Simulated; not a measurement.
# InH3+ (doublet): one geometry, many settings at scale of all distances = 1.743

What do other methods and options give for InH3+ (doublet) at this geometry, and how long do they take?

Computed with an electronic-structure code, Gaussian basis. Level: the settings change from run to run.

27 further runs of the same task are left out: 9 for a known fault of the program, 14 that didn't finish, 4 set aside as unsound or not needed.

## 1. The geometry

The geometry derives from a PBE0/def2-TZVP stationary point (not a proven minimum). All distances are scaled together. No spin-orbit coupling is included. Elements past krypton take def2 core potentials.

4 atoms, charge 1, spin multiplicity 2.

Atoms are counted from 1 here; the program's logs count them from 0.

No contacts short enough for the rule that draws bonds.

## 2. NEVPT4(SD)(5,5)/def2-SVP

The input, in.yaml:

```yaml
crystal:
  periodic: [false, false, false]
  atoms:
    - {symbol: In, position_ang: [0.000000, -0.032751, 0.000964]}
    - {symbol: H, position_ang: [0.000000, 4.066505, -0.119282]}
    - {symbol: H, position_ang: [0.000000, -0.251497, -2.899008]}
    - {symbol: H, position_ang: [0.000000, -0.084249, 2.908500]}
basis:
  gaussian: {orbitals: def2-SVP}
total_charge: 1
magnetization: {spin_polarized: false, initial_magnetization: 1}
correlation: {method: fic_nevpt4_sd, electrons: outside_noble_gas, active_space: {window: {electrons: 5, orbitals: 5}}}
accuracy: high
```

On the command line:

```bash
dft run in.yaml --threads 1 --pin off --events-out ev --progress --plain --max-ram 2393MiB
```

Output:

```text
Functional definition: HF
  name "HF"
  cite "Fock, Z. Phys. 61, 126 (1930) doi:10.1007/BF01340294"
  parent pbe
  exchange = exact_x
  correlation = 0
881 factors; integrals over basis functions are off by at most 2.5e-9 eV
mean field evaluation 1: about -5175.6197 eV, gradient 7.7e0 eV
mean field evaluation 2: about -5175.6215 eV, gradient 7.7e0 eV
mean field evaluation 4: about -5179.3332 eV, gradient 4.7e0 eV
mean field evaluation 8: about -5175.8370 eV, gradient 7.3e0 eV
mean field evaluation 16: about -5180.0122 eV, gradient 1.2e-4 eV
mean field evaluation 32: about -5178.0759 eV, gradient 3.3e-2 eV
mean field -5180.01222456 eV, -190.3619381140 hartree, gradient 1.3e-8 eV, S^2 0.750000; 3 other end points of the search recorded, 0 dependent functions left out
reference -5180.01222456 eV, -190.3619381140 hartree; 12, 11 occupied and 29, 30 virtual orbitals, 881 factors
state -5184.43915325 eV, -190.5246247427 hartree
state -5184.43915325 eV, -190.5246247427 hartree; corrected -5184.95168799 eV, -190.5434600471 hartree
Total energy: -5184.95168799 eV, -190.5434600471 hartree
```

It took 13 s on 1 thread of Intel Xeon at 2.50GHz, shared host.

From the report: 100 determinants; active occupations 1.96, 1.15, 1.00, 0.85, 0.04.

## 3. BCCD on ROHF/def2-SVP

in.yaml, as its differences from that of step 2:

```diff
@@ -11,3 +11,2 @@
 magnetization: {spin_polarized: false, initial_magnetization: 1}
-correlation: {method: fic_nevpt4_sd, electrons: outside_noble_gas, active_space: {window: {electrons: 5, orbitals: 5}}}
-accuracy: high
+correlation: {method: bccd, electrons: outside_noble_gas}
```

The command is unchanged.

Output, cut to the lines that bear on the results:

```text
Functional definition: HF
  name "HF"
  cite "Fock, Z. Phys. 61, 126 (1930) doi:10.1007/BF01340294"
  parent pbe
[...]
492 factors; integrals over basis functions are off by at most 3.5e-4 eV
[...]
mean field -5180.01221299 eV, -190.3619376890 hartree, gradient 1.7e-6 eV, S^2 0.750000; 3 other end points of the search recorded, 0 dependent functions left out
[...]
determinant -5180.01221299 eV, -190.3619376890 hartree, with singles and doubles -5183.95020308 eV, -190.5066561554 hartree
determinant -5176.84105125 eV, -190.2453996445 hartree, with singles and doubles -5183.53085081 eV, -190.4912452440 hartree
determinant -5180.01221299 eV, -190.3619376890 hartree, with singles and doubles -5184.95573919 eV, -190.5436089261 hartree
determinant -5176.84105125 eV, -190.2453996445 hartree, with singles and doubles -5185.00716683 eV, -190.5454988568 hartree
[...]
determinant -5178.08340979 eV, -190.2910554788 hartree, with singles and doubles -5183.93255799 eV, -190.5060077103 hartree
determinant -5178.08340979 eV, -190.2910554788 hartree, with singles and doubles -5184.97853242 eV, -190.5444465619 hartree
unrestricted determinant -5184.11637111 eV, -190.5127627180 hartree, S^2 1.7639
9 core orbitals not correlated: weight in the atoms' cores, before any rotation towards them, 1.000 or more for the frozen orbitals, at most 0.000 for the correlated occupied ones
reference -5176.84105125 eV, -190.2453996447 hartree; 3, 2 occupied and 29, 30 virtual orbitals, 492 factors
second order -11.14883047 eV of doubles, -0.00003707 eV of singles
cycle   1  -8.27985369 eV  change   -1.1e-1 eV  update   1.6e-2
[...]
cycle  14  -8.16506812 eV  change   -5.1e-8 eV  update   5.1e-7
WARN: these amplitudes may be one of several solutions (largest doubles amplitude 1.12, level shift 14.06 eV)
Total energy: -5185.00611938 eV, -190.5454603638 hartree
```

Run time: 21 s. Hardware: 1 thread of Intel Xeon at 2.50GHz, shared host.

From the report: correlation -8.1651 eV; largest double amplitude 1.12. The report flags that the cluster equations may have other roots.

## 4. BCCD on UHF/def2-SVP

in.yaml, as its differences from that of step 3:

```diff
@@ -10,3 +10,4 @@
 total_charge: 1
-magnetization: {spin_polarized: false, initial_magnetization: 1}
-correlation: {method: bccd, electrons: outside_noble_gas}
+magnetization: {spin_polarized: true, initial_magnetization: 1}
+correlation: {method: bccd, electrons: valence}
+scf: {lower_state_search: light}
```

Launched as before.

Output, cut to the lines that bear on the results:

```text
Functional definition: HF
  name "HF"
  cite "Fock, Z. Phys. 61, 126 (1930) doi:10.1007/BF01340294"
  parent pbe
[...]
492 factors; integrals over basis functions are off by at most 3.5e-4 eV
[...]
mean field -5184.11637111 eV, -190.5127627180 hartree, gradient 1.4e-6 eV, S^2 1.763949; 10 other end points of the search recorded, 0 dependent functions left out
determinant -5184.11637111 eV, -190.5127627180 hartree, with singles and doubles -5185.68225579 eV, -190.5703079184 hartree
determinant -5184.07097860 eV, -190.5110945740 hartree, with singles and doubles -5185.64790530 eV, -190.5690455616 hartree
determinant -5180.64887640 eV, -190.3853346377 hartree, with singles and doubles -5181.32855764 eV, -190.4103124625 hartree
determinant -5184.11637111 eV, -190.5127627180 hartree, with singles and doubles -5185.69390937 eV, -190.5707361799 hartree
determinant -5184.07097860 eV, -190.5110945740 hartree, with singles and doubles -5185.65462876 eV, -190.5692926439 hartree
4 core orbitals not correlated: weight in the atoms' cores, before any rotation towards them, 1.000 or more for the frozen orbitals, at most 0.000 for the correlated occupied ones
reference -5184.11637111 eV, -190.5127627180 hartree; 8, 7 occupied and 29, 30 virtual orbitals, 492 factors
second order -1.19744261 eV of doubles, -0.00000000 eV of singles
cycle   1  -1.57405112 eV  change    3.5e-3 eV  update   4.0e-3
[...]
cycle  14  -1.57282248 eV  change   -4.3e-6 eV  update   9.8e-6
Total energy: -5185.68919358 eV, -190.5705628779 hartree
```

Run time: 28 s. Hardware: 1 thread of Intel Xeon at 2.50GHz, shared host.

From the report: ⟨S²⟩ of the determinant 1.764 (pure doublet: 0.75); correlation -1.5728 eV; largest double amplitude 0.07. The determinant is far from a pure spin state, so its energy mixes those of several spin states (harmless only where they are near-degenerate, as at dissociation).

## 5. CCSD on UHF/def2-SVP

in.yaml, as its differences from that of step 4:

```diff
@@ -11,3 +11,2 @@
 magnetization: {spin_polarized: true, initial_magnetization: 1}
-correlation: {method: bccd, electrons: valence}
-scf: {lower_state_search: light}
+correlation: {method: ccsd, electrons: outside_noble_gas}
```

Same command.

Output, cut to the lines that bear on the results:

```text
Functional definition: HF
  name "HF"
  cite "Fock, Z. Phys. 61, 126 (1930) doi:10.1007/BF01340294"
  parent pbe
[...]
492 factors; integrals over basis functions are off by at most 3.5e-4 eV
[...]
mean field -5184.11637111 eV, -190.5127627180 hartree, gradient 1.4e-6 eV, S^2 1.763949; 10 other end points of the search recorded, 0 dependent functions left out
determinant -5184.11637111 eV, -190.5127627180 hartree, with singles and doubles -5184.99929401 eV, -190.5452095361 hartree
determinant -5184.07097860 eV, -190.5110945740 hartree, with singles and doubles -5184.96372922 eV, -190.5439025540 hartree
determinant -5180.64887640 eV, -190.3853346377 hartree, with singles and doubles -5180.77702623 eV, -190.3900440572 hartree
determinant -5184.11637111 eV, -190.5127627180 hartree, with singles and doubles -5185.00658760 eV, -190.5454775708 hartree
determinant -5184.07097860 eV, -190.5110945740 hartree, with singles and doubles -5184.96551246 eV, -190.5439680870 hartree
determinant -5180.01223555 eV, -190.3619385181 hartree, with singles and doubles -5184.03283329 eV, -190.5096927599 hartree
9 core orbitals not correlated: weight in the atoms' cores, before any rotation towards them, 1.000 or more for the frozen orbitals, at most 0.000 for the correlated occupied ones
reference -5184.11637111 eV, -190.5127627180 hartree; 3, 2 occupied and 29, 30 virtual orbitals, 492 factors
second order -0.58303670 eV of doubles, -0.00000000 eV of singles
cycle   1  -0.89021600 eV  change    4.9e-7 eV  update   2.4e-6
Total energy: -5185.00658711 eV, -190.5454775527 hartree
```

Run time: 22 s. Hardware: 1 thread of Intel Xeon at 2.50GHz, shared host.

From the report: ⟨S²⟩ of the determinant 1.764 (pure doublet: 0.75); correlation -0.8902 eV; T1 0.014; largest double amplitude 0.09. The determinant is far from a pure spin state, so its energy mixes those of several spin states (harmless only where they are near-degenerate, as at dissociation).

## 6. CCSDT(Q) on UHF/def2-mTZVP

in.yaml, as its differences from that of step 5:

```diff
@@ -8,5 +8,5 @@
 basis:
-  gaussian: {orbitals: def2-SVP}
+  gaussian: {orbitals: def2-mTZVP, point_charges: [{charge: 0.50, position_ang: [4.132, -0.870, -0.984]}]}
 total_charge: 1
 magnetization: {spin_polarized: true, initial_magnetization: 1}
-correlation: {method: ccsd, electrons: outside_noble_gas}
+correlation: {method: ccsdt_q, electrons: outside_noble_gas}
```

The command is unchanged.

Output, cut to the lines that bear on the results:

```text
Functional definition: HF
  name "HF"
  cite "Fock, Z. Phys. 61, 126 (1930) doi:10.1007/BF01340294"
  parent pbe
[...]
929 factors; integrals over basis functions are off by at most 1.8e-7 eV
[...]
mean field -5182.62375466 eV, -190.4579100753 hartree, gradient 2.1e-6 eV, S^2 1.763472; 6 other end points of the search recorded, 0 dependent functions left out
determinant -5182.62375466 eV, -190.4579100753 hartree, with singles and doubles -5183.53790435 eV, -190.4915044568 hartree
determinant -5182.62371989 eV, -190.4579087973 hartree, with singles and doubles -5183.53777844 eV, -190.4914998298 hartree
determinant -5182.57804103 eV, -190.4562301303 hartree, with singles and doubles -5183.50357985 eV, -190.4902430546 hartree
determinant -5179.14474028 eV, -190.3300586547 hartree, with singles and doubles -5179.24684221 eV, -190.3338108315 hartree
determinant -5182.62375466 eV, -190.4579100753 hartree, with singles and doubles -5183.54078496 eV, -190.4916103172 hartree
determinant -5182.62371989 eV, -190.4579087973 hartree, with singles and doubles -5183.54076669 eV, -190.4916096459 hartree
determinant -5182.57804103 eV, -190.4562301303 hartree, with singles and doubles -5183.50003312 eV, -190.4901127146 hartree
9 core orbitals not correlated: weight in the atoms' cores, before any rotation towards them, 1.000 or more for the frozen orbitals, at most 0.000 for the correlated occupied ones
reference -5182.62375466 eV, -190.4579100753 hartree; 3, 2 occupied and 33, 34 virtual orbitals, 929 factors
second order -0.61277367 eV of doubles, -0.00000000 eV of singles
cycle   1  -0.79052905 eV  change   -1.8e-1 eV  update   5.0e-2
[...]
cycle  35  -0.94261986 eV  change    1.6e-8 eV  update   1.4e-7
perturbative correction -0.00353193 eV, -0.0001297960 hartree
Total energy: -5183.56990645 eV, -190.4926805122 hartree
```

It took 55 s on 1 thread of Intel Xeon at 2.50GHz, shared host.

From the report: ⟨S²⟩ of the determinant 1.763 (pure doublet: 0.75); correlation -0.9462 eV; T1 0.030; largest double amplitude 0.20. The determinant is far from a pure spin state, so its energy mixes those of several spin states (harmless only where they are near-degenerate, as at dissociation).

## 7. All runs side by side

Where basis and cores are those of an earlier FCI/def2-SVP run (-5185.0314 eV), and the state is the same kind, the miss against it is given. † marks a result that the program doubts.

```csv
level,correlated,functions,energy (eV),from FCI (meV),time
"NEVPT4(SD)(5,5)/def2-SVP",outside noble gas,41,-5184.9517,79.7,13 s
BCCD on ROHF/def2-SVP †,outside noble gas,41,-5185.0061,25.3,21 s
BCCD on UHF/def2-SVP,valence,41,-5185.6892,,28 s
CCSD on UHF/def2-SVP,outside noble gas,41,-5185.0066,24.8,22 s
CCSDT(Q) on UHF/def2-mTZVP (beside a point charge),outside noble gas,45,-5183.5699,,55 s
```

## 8. What came out

| quantity | value |
| --- | --- |
| runs | 5 |
| quickest | NEVPT4(SD)(5,5)/def2-SVP, 13 s |
| slowest | CCSDT(Q) on UHF/def2-mTZVP (beside a point charge), 55 s |

Total energies in different bases, with other cores or another treatment of relativity can't be set against each other. CCSDT(Q) on UHF/def2-mTZVP (beside a point charge) took 4 times as long as NEVPT4(SD)(5,5)/def2-SVP; the jobs differ in more than the method. Among the correlated runs with a miss given, it spans +25 to +80 meV.
